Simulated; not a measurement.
# KCl: response to strain

Aim: deform KCl (zz strain of +2 %) and compute stress, forces and field gradients with LAPW, PAW and all-electron datasets made for the crystal.

Computed with an electronic-structure code (DFT PBE, scalar-relativistic, unless a step's input says otherwise).

### Step 1. Starting point

The structure is cubic, space group Fm-3m (No. 225). Conventional cell: a = 6.312 Å, b = 6.312 Å, c = 6.312 Å, α = 90.00°, β = 90.00°, γ = 90.00°. Around K (site symmetry m-3m) lie 6 Cl at 3.16 Å. Cl (site symmetry m-3m) is surrounded by 6 K at 3.16 Å.

As a file:

```xyz
2
Lattice="0.0000 3.1561 3.1561 3.1561 0.0000 3.1561 3.1561 3.1561 0.0000" Properties=species:S:1:pos:R:3 pbc="T T T"
K     0.0000    0.0000    0.0000
Cl    3.1561    3.1561    3.1561
```

Atoms are numbered in the order of the input: K1, Cl2.

### Step 2. The deformed structure

Space group Fm-3m before, I4/mmm after.

### Step 3. Full-potential LAPW

input.yaml

```yaml
crystal:
  lattice:
    - [0.0, 3.1561, 3.219222]
    - [3.1561, 0.0, 3.219222]
    - [3.1561, 3.1561, 0.0]
  atoms:
    - { symbol: K, position: [0.0, 0.0, 0.0] }
    - { symbol: Cl, position: [0.5, 0.5, 0.5] }
kpoints:
  mp_grid: { grid: [7, 7, 7] }
  band_path:
    path:
      - [0.0, 0.0, 0.0]
      - [0.0, 0.5, 0.5]
      - [0.25, 0.75, 0.5]
      - [0.0, 0.5, 0.0]
      - [0.0, 0.0, 0.0]
      - [0.5, 0.5, 0.0]
      - [0.3701460977, 0.6298539023, 0.0]
      - [-0.3701460977, 0.3701460977, 0.0]
      - [0.0, 0.0, 0.0]
    npoints: 5
scf:
  occupations: { method: fermi_dirac, width: 0.03 }
hamiltonian:
  xc: pbe
  pseudopotentials: { kind: all_electron, lapw: { basis_error: 0.001 } }
output:
  forces: true
  stress: true
  eigenvalues: true
```

Command:

```bash
> dft run input.yaml --threads 1 --pin off --max-ram 3072MiB --backend cpu --events-out ev --progress --plain --runs-dir out
```

The log of the run:

```text
LAPW: plane waves up to 6.030 Å⁻¹, error target 1.0e-3 eV per atom; small_component_spin mean_spin; Cl in spheres of 1.559 Å, 15 of its electrons in bands, Dirac shells []; K in spheres of 1.597 Å, 9 of its electrons in bands, Dirac shells []
Engine: dft
Pseudopotentials: kind: all_electron
Pseudopotential: K, LAPW, valence charge 9, Koelling and Harmon's equation, gaussian nucleus
Pseudopotential: Cl, LAPW, valence charge 15, Koelling and Harmon's equation, gaussian nucleus
Functional definition: PBE
  parameter kappa = 0.804
  parameter beta = 0.06672455060314922
  exchange = pbe_x(kappa = kappa, mu = beta*pi^2/3)
  correlation = pbe_c(beta = beta)
Crystal: 2 atoms, lattice volume = 64.133 Å³
Basis set: ecut = 138.55177882239445 eV, 259 PW (Γ), exchange–correlation at level 2
Bands: 16, of which v1, the nominal top of the filled ones, is band 12 counted from 1 (11 counted from 0)
Symmetry: 16 space group operations
Space group: I4/mmm (ITA 139), of the structure as read, at distance tolerance 4.0e-5 Å
k-points: 40 of 343
Non-local potential: K, projectors of the file, none
Non-local potential: Cl, projectors of the file, none
Initial density: superposition of atomic densities (chi_scale 0.1, normalization cell, long waves kept (reshape's long-wave potential 0.00 eV rms))
Initial wavefunctions: plane waves of lowest kinetic energy (no species holds an atomic orbital)
Functional: x = pbe(κ = 0.804, μ = 0.2195149727645171), c = pbe(β = 0.06672455060314922)
iter 1 solved again at ethr=2.11e-3 eV; its pass at ethr=1.00e-1 eV (dr2=5.07e-1 eV) is discarded
SCF iter   1: F=—  HF=-28946.886280 eV  |F-HF|=—  |Δ(HF+E_count)|=         —  Δρ=1.82e-2  dr2=5.07e-1  ethr=2.11e-3  ⟨swp⟩=2.1  Hψ=4274  notcnv=0
preconditioner: auto → none  [insulator: Δε(μ)=5.849 eV  Ē_g=15.402 eV  σ=0.030 eV  W_gap=1.00  n_scr=14 (ndim 8)  ℏωp=17.3 eV  f_vac=0.000  D(μ)=0.00/eV (n_scr^D=0)  ε∞_Penn≈2.3]
iter 2 solved again at ethr=8.33e-5 eV; its pass at ethr=2.11e-3 eV (dr2=2.00e-2 eV) is discarded
SCF iter   2: F=—  HF=-28946.581399 eV  |F-HF|=—  |Δ(HF+E_count)|=   3.05e-1  Δρ=3.79e-3  dr2=2.00e-2  ethr=8.33e-5  ⟨swp⟩=2.0  Hψ=3584  notcnv=0
SCF iter   3: F=—  HF=-28946.584316 eV  |F-HF|=—  |Δ(HF+E_count)|=         —  Δρ=2.74e-3  dr2=1.14e-2  ethr=8.32e-5  ⟨swp⟩=2.9  Hψ=2197  notcnv=0
the basis was enlarged: its passes take 27.5 KiB over the memory plan, 1 of 1 planned eigensolver slots
SCF iter   4: F=—  HF=-28946.591053 eV  |F-HF|=—  |Δ(HF+E_count)|=   6.74e-3  Δρ=6.56e-4  dr2=6.35e-4  ethr=4.73e-5  ⟨swp⟩=2.9  Hψ=2218  notcnv=0
SCF iter   5: F=—  HF=-28946.591691 eV  |F-HF|=—  |Δ(HF+E_count)|=   6.38e-4  Δρ=9.03e-5  dr2=1.15e-5  ethr=2.64e-6  ⟨swp⟩=3.0  Hψ=2173  notcnv=0
SCF iter   6: F=—  HF=-28946.591674 eV  |F-HF|=—  |Δ(HF+E_count)|=   1.69e-5  Δρ=7.27e-6  dr2=7.02e-8  ethr=4.80e-8  ⟨swp⟩=3.0  Hψ=2054  notcnv=0
SCF iter   7: F=-28946.591675 eV  HF=-28946.591675 eV  |F-HF|=5.91e-9  |Δ(HF+E_count)|=   1.46e-7  Δρ=8.17e-7  dr2=4.29e-10  ethr=2.93e-10  ⟨swp⟩=3.0  Hψ=2153  notcnv=0
SCF 1 converged in 7 iterations: F = -28946.591675 eV  dr2 = 4.29e-10
NSCF: frozen V_eff on 41 k-points
SCF converged after 7 iterations
Free energy (F): -28946.591675 eV
Harris-Foulkes:  -28946.591675 eV  (|F-HF|=5.91e-9)
Internal energy: -28946.591675 eV  (E = F + TS)
E sigma→0 (E₀):  -28946.591675 eV
Fermi energy:    3.667060 eV
--- Per-component energies (eV) ---
  E_band       = -1697.451570
  E_kinetic    = 29124.445544
  E_xc         = -1678.869022
  E_electrostatic = -56392.168197  (all electrons and nuclei)
  E_smearing   = -0.000000  (= −TS)
  E_closure    = 0.000000  (closes the sum)
  E_atoms      = -28939.818367  (free atoms, spherical and without spin; not in F)
  Σ components = -28946.591675   (vs F -28946.591675, Δ=0.00e0)
  Basis errors (estimates in eV, not in F): energy 4.4e-4 per atom: plane waves 3.9e-4 (2.2e-4 summed), levels above the bands 1.7e-97, relativity 2.2e-8, radial functions 4.2e-5, core shells 4.8e-7; eigenvalues (radial functions only) 1.0e-5; not estimated: angular momenta, meshes, grids; target (lapw.basis_error) 1.0e-3; muffin-tin radii Cl 1.559 Å, K 1.597 Å
--- Forces (eV/Å), atoms counted from 1 ---
  atom   1  K      0.00000000     0.00000000     0.00000000
  atom   2  Cl     0.00000000    -0.00000000    -0.00000000
  max |Σ_I F_I| component: 1.58e-30 eV/Å
--- Stress (GPa, compression-positive) ---
        0.441733       0.000000       0.000000
        0.000000       0.441733       0.000000
        0.000000       0.000000      -0.168919
  P = ⅓ Tr σ = 0.2382 GPa (2.382 kbar)
--- Band table (eV; the first three rows and the last of 40) ---
  k-point 0: bands = ["-241.9842", "-180.8956", "-180.8946", "-180.8946", "-26.1720", "-10.9954", "-9.6343", "-9.6319", "-9.6319", "1.0844", "1.0942", "1.0942", "6.1798", "9.3574", "9.4780", "9.4780"]
  k-point 1: bands = ["-241.9842", "-180.8956", "-180.8946", "-180.8946", "-26.1703", "-11.0326", "-9.6359", "-9.6330", "-9.5859", "0.8619", "1.0279", "1.0332", "6.6462", "9.2902", "9.6501", "9.7202"]
  k-point 2: bands = ["-241.9842", "-180.8956", "-180.8946", "-180.8946", "-26.1664", "-11.1087", "-9.6408", "-9.6355", "-9.4884", "0.4258", "0.8995", "0.9017", "7.6820", "9.2266", "10.3362", "10.3962"]
  k-point 39: bands = ["-241.9842", "-180.8956", "-180.8946", "-180.8946", "-26.1607", "-10.9449", "-9.7510", "-9.6730", "-9.6352", "0.4691", "0.7614", "0.8629", "7.9201", "9.6221", "10.5236", "11.3526"]
```

It took 4.6 s on 1 thread of Intel Xeon Platinum 8488C (Sapphire Rapids), shared host; peak memory 0.29 GiB.

Result: pressure 0.24 GPa; gap 5.09 eV, direct at Γ.

### Step 4. PAW on the default files

input.yaml

```yaml
crystal:
  lattice:
    - [0.0, 3.1561, 3.219222]
    - [3.1561, 0.0, 3.219222]
    - [3.1561, 3.1561, 0.0]
  atoms:
    - { symbol: K, position: [0.0, 0.0, 0.0] }
    - { symbol: Cl, position: [0.5, 0.5, 0.5] }
kpoints:
  mp_grid: { grid: [7, 7, 7] }
scf:
  occupations: { method: fermi_dirac, width: 0.03 }
hamiltonian:
  xc: pbe
  pseudopotentials: { kind: paw }
output:
  forces: true
  stress: true
  eigenvalues: true
  efg: { contact_densities: true }
  write_density: true
  write_potential: true
  elf: true
  volumetric_format: npy
```

Command:

```bash
> dft run input.yaml --threads 1 --pin off --max-ram 3072MiB --backend cpu --events-out ev --progress --plain --runs-dir out
```

The log of the run:

```text
[... 1 set-up line as earlier in the session ...]
Pseudopotentials: kind: paw
Pseudopotential: K, paw, valence charge 9, recommended cutoff 420 eV (normal)
Pseudopotential: Cl, paw, valence charge 7, recommended cutoff 420 eV (normal)
[... 5 set-up lines as earlier in the session ...]
Crystal: 2 atoms, lattice volume = 64.133 Å³
Basis set: ecut = 420 eV, 1243 PW (Γ), exchange–correlation on 64×64×60 points (8 copies of the dense FFT grid, shifted against one another)
Bands: 12, of which v1, the nominal top of the filled ones, is band 8 counted from 1 (7 counted from 0)
[... 2 set-up lines as earlier in the session ...]
k-points: 40 of 343
Non-local potential: K, projectors of the file, l = 0: 3, l = 1: 2, l = 2: 2
Non-local potential: Cl, projectors of the file, l = 0: 2, l = 1: 2, l = 2: 2
PAW form: soft (Blöchl's): semilocal exchange-correlation on the pseudo side does not see the compensation charge
PAW one-centre angular grid: K, 110 points (default); XC on 64 Gauss nodes
PAW one-centre angular grid: Cl, 110 points (default); XC on 64 Gauss nodes
Initial density: superposition of atomic densities (neutral atoms: chi_scale 0, normalization atom), corrected by the library's trained network
Initial wavefunctions: pseudopotential atomic-orbital guess
[... 1 set-up line as earlier in the session ...]
SCF iter   1: F=—  HF=-2621.224125 eV  |F-HF|=—  |Δ(HF+E_count)|=         —  Δρ=2.06e-4  dr2=2.05e-5  ethr=1.77e-3  ⟨swp⟩=6.5  Hψ=3078  notcnv=0
preconditioner: auto → none  [insulator: Δε(μ)=5.077 eV  Ē_g=15.212 eV  σ=0.030 eV  W_gap=1.00  n_scr=14 (ndim 8)  ℏωp=17.3 eV  f_vac=0.096  D(μ)=0.00/eV (n_scr^D=0)  ε∞_Penn≈2.3]
SCF iter   2: F=—  HF=-2621.223908 eV  |F-HF|=—  |Δ(HF+E_count)|=   2.17e-4  Δρ=1.68e-4  dr2=2.34e-5  ethr=1.28e-7  ⟨swp⟩=3.2  Hψ=1312  notcnv=0
SCF iter   3: F=—  HF=-2621.223906 eV  |F-HF|=—  |Δ(HF+E_count)|=   2.04e-6  Δρ=5.86e-5  dr2=1.20e-6  ethr=1.28e-7  ⟨swp⟩=2.0  Hψ=620  notcnv=0
SCF iter   4: F=—  HF=-2621.223910 eV  |F-HF|=—  |Δ(HF+E_count)|=   3.28e-6  Δρ=2.20e-5  dr2=2.41e-7  ethr=7.50e-9  ⟨swp⟩=2.0  Hψ=760  notcnv=0
iter 5 did not close the SCF: its close was put off for the readings that it lacked (scf_convergence_deferred on its scf_iter line)
SCF iter   5: F=-2621.223910 eV  HF=-2621.223910 eV  |F-HF|=1.94e-8  |Δ(HF+E_count)|=   4.07e-7  Δρ=3.39e-6  dr2=4.03e-9  ethr=1.51e-9  ⟨swp⟩=2.0  Hψ=760  notcnv=0
SCF iter   6: F=-2621.223910 eV  HF=-2621.223910 eV  |F-HF|=2.41e-10  |Δ(HF+E_count)|=   2.21e-8  Δρ=3.48e-7  dr2=6.96e-11  ethr=2.52e-11  ⟨swp⟩=5.0  Hψ=2480  notcnv=0
SCF 1 converged in 6 iterations: F = -2621.223910 eV  dr2 = 6.96e-11
SCF converged after 6 iterations
Free energy (F): -2621.223910 eV
Harris-Foulkes:  -2621.223910 eV  (|F-HF|=2.41e-10)
Internal energy: -2621.223910 eV  (E = F + TS)
E sigma→0 (E₀):  -2621.223910 eV
Fermi energy:    3.240182 eV
--- Per-component energies (eV) ---
  E_band       = -134.941200
  E_kinetic    = 415.953293
  E_local      = -847.911662  (includes V_loc(G=0)·N_el)
  E_nonlocal   = 41.023847
  E_hartree    = 284.850852
  E_xc         = -243.131396
  E_vxc        = -287.961794  (∫ρ·V_xc dr)
  E_paw        = -1441.159339  (= ΣΔE_a)
  E_vpaw       = -25.746594  (= ΣTr[D̂ρ^β])
  E_aug_tail   = 0.000086  (compensation charges beyond the density's cutoff)
  E_ewald      = -830.849591
  E_smearing   = -0.000000  (= −TS)
  E_closure    = 0.000000  (closes the sum)
  Σ components = -2621.223910   (vs F -2621.223910, Δ=0.00e0)
--- Forces (eV/Å), atoms counted from 1 ---
  atom   1  K     -0.00000000     0.00000000     0.00000000
  atom   2  Cl     0.00000000     0.00000000     0.00000000
  max |Σ_I F_I| component: 9.47e-30 eV/Å
--- Stress (GPa, compression-positive) ---
        0.440867       0.000000       0.000000
        0.000000       0.440867       0.000000
        0.000000       0.000000      -0.169657
  P = ⅓ Tr σ = 0.2374 GPa (2.374 kbar)
--- PAW observables at the nuclei: V_zz in 10²¹ V/m², potentials from the cell's mean, atoms counted from 1 ---
  atom   1  K  V_zz =    +0.358009   η = 0.0000   by run symmetry: allowed
            electrostatic potential = -2062.186899 V   contact ρ = 34766.937824 e/Å³
  atom   2  Cl V_zz =    +0.162639   η = 0.0000   by run symmetry: allowed
            electrostatic potential = -1772.686970 V   contact ρ = 24093.282176 e/Å³
--- Band table (eV; the first three rows and the last of 40) ---
  k-point 0: bands = ["-26.5984", "-11.4221", "-10.0608", "-10.0584", "-10.0584", "0.6574", "0.6672", "0.6672", "5.7531", "8.9304", "9.0510", "9.0510"]
  k-point 1: bands = ["-26.5967", "-11.4593", "-10.0624", "-10.0595", "-10.0125", "0.4348", "0.6009", "0.6061", "6.2195", "8.8630", "9.2230", "9.2931"]
  k-point 2: bands = ["-26.5928", "-11.5354", "-10.0674", "-10.0620", "-9.9150", "-0.0012", "0.4725", "0.4746", "7.2553", "8.7994", "9.9091", "9.9691"]
  k-point 39: bands = ["-26.5871", "-11.3716", "-10.1776", "-10.0995", "-10.0617", "0.0421", "0.3344", "0.4359", "7.4928", "9.1955", "10.0967", "10.9256"]
```

Wall time 2.5 s (1 thread of Intel Xeon Platinum 8488C (Sapphire Rapids), shared host); peak memory 0.41 GiB.

Read from it: pressure 0.24 GPa; gap on the k mesh 5.09 eV (an odd mesh misses the zone boundary); Vzz K1 0.36 (η = 0.00), Cl2 0.16 (η = 0.00) (10²¹ V/m²).

The fields are shown in the conventional cell of this run's space group, carried over from its grid by interpolation.

Density in a lattice plane of the grid's cell (edges 4.46 and 6.44 Å, at 0.000 of the third edge), which holds K and Cl.

Ten even steps from '0' (0.01 e/Å³) to '9' (4.11 e/Å³):
```
9851000000000158
5420000000000024
1100000000000001
0000000000000000
0000000000000000
0000000000000000
1100000000000001
3321000000000123
2331000000000133
0242000000000242
2331000000000133
3321000000000123
1100000000000001
0000000000000000
0000000000000000
0000000000000000
1100000000000001
5420000000000024
9851000000000158
9962000000000269
```
Columns run along the first of these edges and rows up along the second, over one cell in 16 and 20 even steps from the bottom left corner. Atoms in the plane (fractional): K at (0.00, 0.00), Cl at (0.00, 0.50).

ELF in the same plane.

Ten even steps from ' ' (0.00) to '@' (0.87):
```
%%@@@@@@++              ++@@@@@@
@@@@@@##--              --##@@@@
%%##++::                  ::++##
....                          ..
                                
##****++--..          ..--++****
@@@@@@%%**==..      ..==**%%@@@@
@@@@@@@@%%**::      ::**%%@@@@@@
**%%@@@@@@##--      --##@@@@@@%%
::++@@@@@@##--      --##@@@@@@++
**%%@@@@@@##--      --##@@@@@@%%
@@@@@@@@%%**::      ::**%%@@@@@@
@@@@@@%%**==..      ..==**%%@@@@
##****++--..          ..--++****
                                
....                          ..
%%##++::                  ::++##
@@@@@@##--              --##@@@@
%%@@@@@@++              ++@@@@@@
++%%@@@@**..          ..**@@@@%%
```
Columns run along the first of these edges and rows up along the second, over one cell in 16 and 20 even steps from the bottom left corner. Atoms in the plane (fractional): K at (0.00, 0.00), Cl at (0.00, 0.50).

Both are smooth fields of the valence electrons: close to the nuclei they are not physical.

Maxima of ELF outside the ion cores: 0.87 in the shell around Cl, 0.8 Å from Cl.

(Continued in part 2 of 2.)
